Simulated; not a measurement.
**AuBr: a trial structure relaxed**

Aim: relax AuBr from this start, structure reported for this formula (I4_1/amd, No. 141), and see where it ends.

Program: an electronic-structure code. Level of theory: DFT PBE, scalar-relativistic, plane waves, PAW. These are calculated values, not measurements.

**1. The structure to begin with**

It takes space group I4_1/amd (No. 141, tetragonal). Conventional cell: a = 6.940 Å, b = 6.940 Å, c = 9.252 Å, α = 90.00°, β = 90.00°, γ = 90.00°. Au (site symmetry 2/m) is surrounded by 2 Br at 2.40 Å. Around Br (site symmetry 2mm) lie 2 Au at 2.40 Å.

As a file:

```xyz
8
Lattice="-3.4700 3.4700 4.6260 3.4700 -3.4700 4.6260 3.4700 3.4700 -4.6260" Properties=species:S:1:pos:R:3 pbc="T T T"
Au    0.0000    5.2050    1.1565
Au    1.7350    3.4700    3.4695
Au    0.0000    1.7350    1.1565
Au   -1.7350    3.4700    3.4695
Br    0.0000    0.0000    2.8219
Br    3.4700    0.0000    0.5089
Br    3.4700    0.0000    4.1171
Br    0.0000    0.0000    6.4301
```

**2. A first look at the start**

input.yaml

```yaml
crystal:
  lattice:
    - [-3.47, 3.47, 4.626]
    - [3.47, -3.47, 4.626]
    - [3.47, 3.47, -4.626]
  atoms:
    - { symbol: Au, position: [0.875, 0.125, 0.75] }
    - { symbol: Au, position: [0.875, 0.625, 0.75] }
    - { symbol: Au, position: [0.375, 0.125, 0.25] }
    - { symbol: Au, position: [0.875, 0.125, 0.25] }
    - { symbol: Br, position: [0.305, 0.305, 0.0] }
    - { symbol: Br, position: [0.055, 0.555, 0.5] }
    - { symbol: Br, position: [0.445, 0.945, 0.5] }
    - { symbol: Br, position: [0.695, 0.695, 0.0] }
basis:
  ecutwfc: 420
kpoints:
  mp_grid: { grid: [4, 4, 4] }
hamiltonian:
  xc: pbe
scf:
  occupations: { method: gaussian, width: 0.1 }
  lower_state_search: "off"
output:
  forces: true
  stress: true
  eigenvalues: true
```

On the command line:

```sh
> dft run input.yaml --threads 1 --pin off --max-ram 2560MiB --backend cpu --events-out ev --progress --plain --runs-dir out
```

Standard output:

```text
Warning: RAYON_NUM_THREADS=1 ignored (pool sized by the plan → 1); use --threads N
Engine: dft, x86_64-unknown-linux-gnu
Pseudopotentials: kind: paw
Pseudopotential: Au, paw, valence charge 19, recommended cutoff 420 eV (normal), Au.paw
Pseudopotential: Br, paw, valence charge 7, recommended cutoff 420 eV (normal), Br.paw
Functional definition: PBE
  parameter kappa = 0.804
  parameter beta = 0.06672455060314922
  exchange = pbe_x(kappa = kappa, mu = beta*pi^2/3)
  correlation = pbe_c(beta = beta)
Crystal: 8 atoms, lattice volume = 222.805 Å³
Basis set: ecut = 420 eV, 4355 PW (Γ), exchange–correlation on 96×96×96 points (8 copies of the dense FFT grid, shifted against one another)
Bands: 63, of which v1, the nominal top of the filled ones, is band 52 counted from 1 (51 counted from 0)
Symmetry: 16 space group operations
Space group: I41/amd (ITA 141), of the structure as read, at distance tolerance 6.1e-5 Å
k-points: 13 of 64
Non-local potential: Au, projectors of the file, l = 0: 3, l = 1: 2, l = 2: 2, l = 3: 1
Non-local potential: Br, projectors of the file, l = 0: 2, l = 1: 2, l = 2: 2
PAW form: soft (Blöchl's): semilocal exchange-correlation on the pseudo side does not see the compensation charge
PAW one-centre angular grid: Au, 590 points (default); XC on 64 Gauss nodes
PAW one-centre angular grid: Br, 110 points (default); XC on 64 Gauss nodes
Initial density: superposition of atomic densities (neutral atoms: chi_scale 0, normalization atom), corrected by the library's trained network
Initial wavefunctions: pseudopotential atomic-orbital guess
Functional: x = pbe(κ = 0.804, μ = 0.2195149727645171), c = pbe(β = 0.06672455060314922)
SCF iter   1: F=—  HF=-63730.762899 eV  |F-HF|=—  |Δ(HF+E_count)|=         —  Δρ=1.19e-3  dr2=1.03e-3  ethr=1.77e-3  ⟨swp⟩=7.7  Hψ=3501  notcnv=0  defer=5
preconditioner: auto → Resta (q_TF=auto, 2.403 Å⁻¹)  ε∞=6.0  [insulator: Δε(μ)=1.748 eV  Ē_g=9.473 eV  σ=0.100 eV  W_gap=1.00  n_scr=58 (ndim 8)  ℏωp=21.1 eV  f_vac=0.081  D(μ)=0.00/eV (n_scr^D=0)  ε∞_Penn≈6.0]
SCF iter   2: F=—  HF=-63730.767673 eV  |F-HF|=—  |Δ(HF+E_count)|=   4.77e-3  Δρ=6.20e-4  dr2=2.36e-4  ethr=9.89e-7  ⟨swp⟩=3.2  Hψ=2075  notcnv=0  defer=6
SCF iter   3: F=—  HF=-63730.768186 eV  |F-HF|=—  |Δ(HF+E_count)|=   5.12e-4  Δρ=2.15e-4  dr2=3.03e-5  ethr=2.27e-7  ⟨swp⟩=2.0  Hψ=1188  notcnv=0
automatic band count: iteration 3 solves 61 bands in place of 63: the levels show a gap, and the empty bands left out lie too high to hold charge; the band table lists the bands solved (type scf.n_extra_bands for more)
SCF iter   4: F=—  HF=-63730.768219 eV  |F-HF|=—  |Δ(HF+E_count)|=   3.37e-5  Δρ=2.73e-5  dr2=1.43e-6  ethr=2.91e-8  ⟨swp⟩=2.0  Hψ=1224  notcnv=0
SCF iter   5: F=—  HF=-63730.768222 eV  |F-HF|=—  |Δ(HF+E_count)|=   3.09e-6  Δρ=1.22e-5  dr2=2.97e-7  ethr=1.38e-9  ⟨swp⟩=2.0  Hψ=1217  notcnv=0
SCF iter   6: F=-63730.768223 eV  HF=-63730.768223 eV  |F-HF|=8.55e-9  |Δ(HF+E_count)|=   1.42e-7  Δρ=3.19e-6  dr2=3.23e-8  ethr=9.62e-11  ⟨swp⟩=9.6  Hψ=3490  notcnv=0
SCF 1 converged in 6 iterations: F = -63730.768223 eV  dr2 = 3.23e-8
SCF converged after 6 iterations
Free energy (F): -63730.768223 eV
Harris-Foulkes:  -63730.768223 eV  (|F-HF|=8.55e-9)
Internal energy: -63730.768223 eV  (E = F + TS)
E sigma→0 (E₀):  -63730.768223 eV
Fermi energy:    7.906267 eV
--- Per-component energies (eV) ---
  E_band       = -1746.960777
  E_kinetic    = 2955.358806
  E_local      = -13999.648591  (includes V_loc(G=0)·N_el)
  E_nonlocal   = 580.946285
  E_hartree    = 5861.736015
  E_xc         = -1964.743284
  E_vxc        = -1507.971891  (∫ρ·V_xc dr)
  E_paw        = -47817.610626  (= ΣΔE_a)
  E_vpaw       = -1499.140124  (= ΣTr[D̂ρ^β])
  E_aug_tail   = 0.005604  (compensation charges beyond the density's cutoff)
  E_ewald      = -9346.812431
  E_smearing   = -0.000000  (= −TS)
  E_closure    = -0.000000  (closes the sum)
  Σ components = -63730.768223   (vs F -63730.768223, Δ=0.00e0)
--- Forces (eV/Å), atoms counted from 1 ---
  atom   1  Au     0.00000000     0.00000000     0.00000000
  atom   2  Au     0.00000000     0.00000000     0.00000000
  atom   3  Au     0.00000000     0.00000000    -0.00000000
  atom   4  Au     0.00000000     0.00000000    -0.00000000
  atom   5  Br    -0.00000000     0.00000000     0.46572391
  atom   6  Br    -0.00000000     0.00000000     0.46572391
  atom   7  Br    -0.00000000     0.00000000    -0.46572391
  atom   8  Br     0.00000000    -0.00000000    -0.46572391
  max |Σ_I F_I| component: 2.22e-16 eV/Å
--- Stress (GPa, compression-positive) ---
        3.377142       0.000000       0.000000
        0.000000       3.377142       0.000000
        0.000000      -0.000000       3.760944
  P = ⅓ Tr σ = 3.5051 GPa (35.051 kbar)
--- Band table (eV; the first three rows and the last of 13) ---
  k-point 0: bands = ["-97.0791", "-97.0786", "-97.0786", "-97.0785", "-48.8713", "-48.8706", "-48.8629", "-48.8629", "-48.4522", "-48.4360", "-48.4360", "-48.4298", "-48.3756", "-48.3715", "-48.3715", "-48.3670", "-8.6843", "-8.4150", "-7.9522", "-7.9280", "0.8474", "0.8474", "1.2567", "1.4596", "2.4604", "2.4604", "2.8714", "3.0409", "3.2990", "3.2990", "3.6836", "3.6836", "3.7662", "3.9334", "4.1786", "4.3211", "4.4174", "4.5540", "4.7130", "4.8908", "4.8908", "4.9410", "4.9845", "4.9845", "5.1723", "5.1723", "5.5469", "5.8627", "5.8627", "6.5511", "6.5511", "7.0295", "8.7830", "9.1657", "10.2815", "10.9421", "10.9421", "12.0551", "12.0551", "12.8992", "14.8778"]
  k-point 1: bands = ["-97.0790", "-97.0787", "-97.0786", "-97.0785", "-48.8701", "-48.8695", "-48.8641", "-48.8640", "-48.4498", "-48.4383", "-48.4350", "-48.4307", "-48.3751", "-48.3722", "-48.3709", "-48.3677", "-8.5765", "-8.3581", "-8.0420", "-8.0327", "0.9220", "1.0727", "1.1869", "1.6150", "2.4138", "2.6700", "2.6860", "2.9181", "3.1155", "3.1299", "3.3782", "3.7313", "3.7726", "3.8743", "4.2913", "4.2963", "4.5928", "4.6287", "4.8153", "4.8917", "4.9144", "4.9524", "5.0255", "5.3238", "5.3277", "5.3445", "5.4286", "5.5406", "5.7887", "5.8603", "6.5268", "6.8973", "9.3285", "9.9011", "10.4671", "10.5877", "10.6588", "11.8127", "12.2123", "13.6186", "14.5648"]
  k-point 2: bands = ["-97.0788", "-97.0788", "-97.0786", "-97.0786", "-48.8671", "-48.8671", "-48.8667", "-48.8667", "-48.4440", "-48.4440", "-48.4328", "-48.4328", "-48.3737", "-48.3737", "-48.3694", "-48.3694", "-8.3123", "-8.3123", "-8.2070", "-8.2070", "1.0412", "1.0412", "1.5399", "1.5399", "2.6511", "2.6511", "2.6639", "2.6639", "3.2497", "3.2497", "3.2690", "3.2690", "3.6013", "3.6013", "4.4349", "4.4349", "4.6883", "4.6883", "4.7073", "4.7073", "4.9249", "4.9249", "5.1463", "5.1463", "5.4250", "5.4250", "5.6099", "5.6099", "5.7883", "5.7883", "6.6270", "6.6270", "9.9716", "9.9716", "10.0139", "10.0139", "11.4209", "11.4209", "13.9888", "13.9888", "14.1265"]
  k-point 12: bands = ["-97.0788", "-97.0788", "-97.0786", "-97.0786", "-48.8710", "-48.8710", "-48.8629", "-48.8629", "-48.4410", "-48.4410", "-48.4354", "-48.4354", "-48.3721", "-48.3721", "-48.3713", "-48.3713", "-8.3935", "-8.3935", "-8.1206", "-8.1206", "0.7387", "0.7387", "1.4511", "1.4511", "2.8912", "2.8912", "3.4432", "3.4432", "3.4561", "3.4561", "3.6179", "3.6179", "3.7473", "3.7473", "4.2251", "4.2251", "4.4009", "4.4009", "4.5051", "4.5051", "4.7304", "4.7304", "4.8123", "4.8123", "4.9934", "4.9934", "5.1198", "5.1198", "6.0241", "6.0241", "6.8689", "6.8689", "9.5267", "9.5267", "10.7329", "10.7329", "12.8276", "12.8276", "13.7365", "13.7365", "13.7735"]
```

Run time: 4.6 s. Hardware: 1 thread of Intel Xeon 6975P-C (Granite Rapids), shared host; peak memory 0.55 GiB.

The probe gives pressure 3.5 GPa, largest force 0.47 eV/Å, gap on this mesh 1.75 eV. With stress or forces this large, a rough relaxation on a coarse mesh goes ahead of the careful one.

(Part 1 of 4 ends here.)
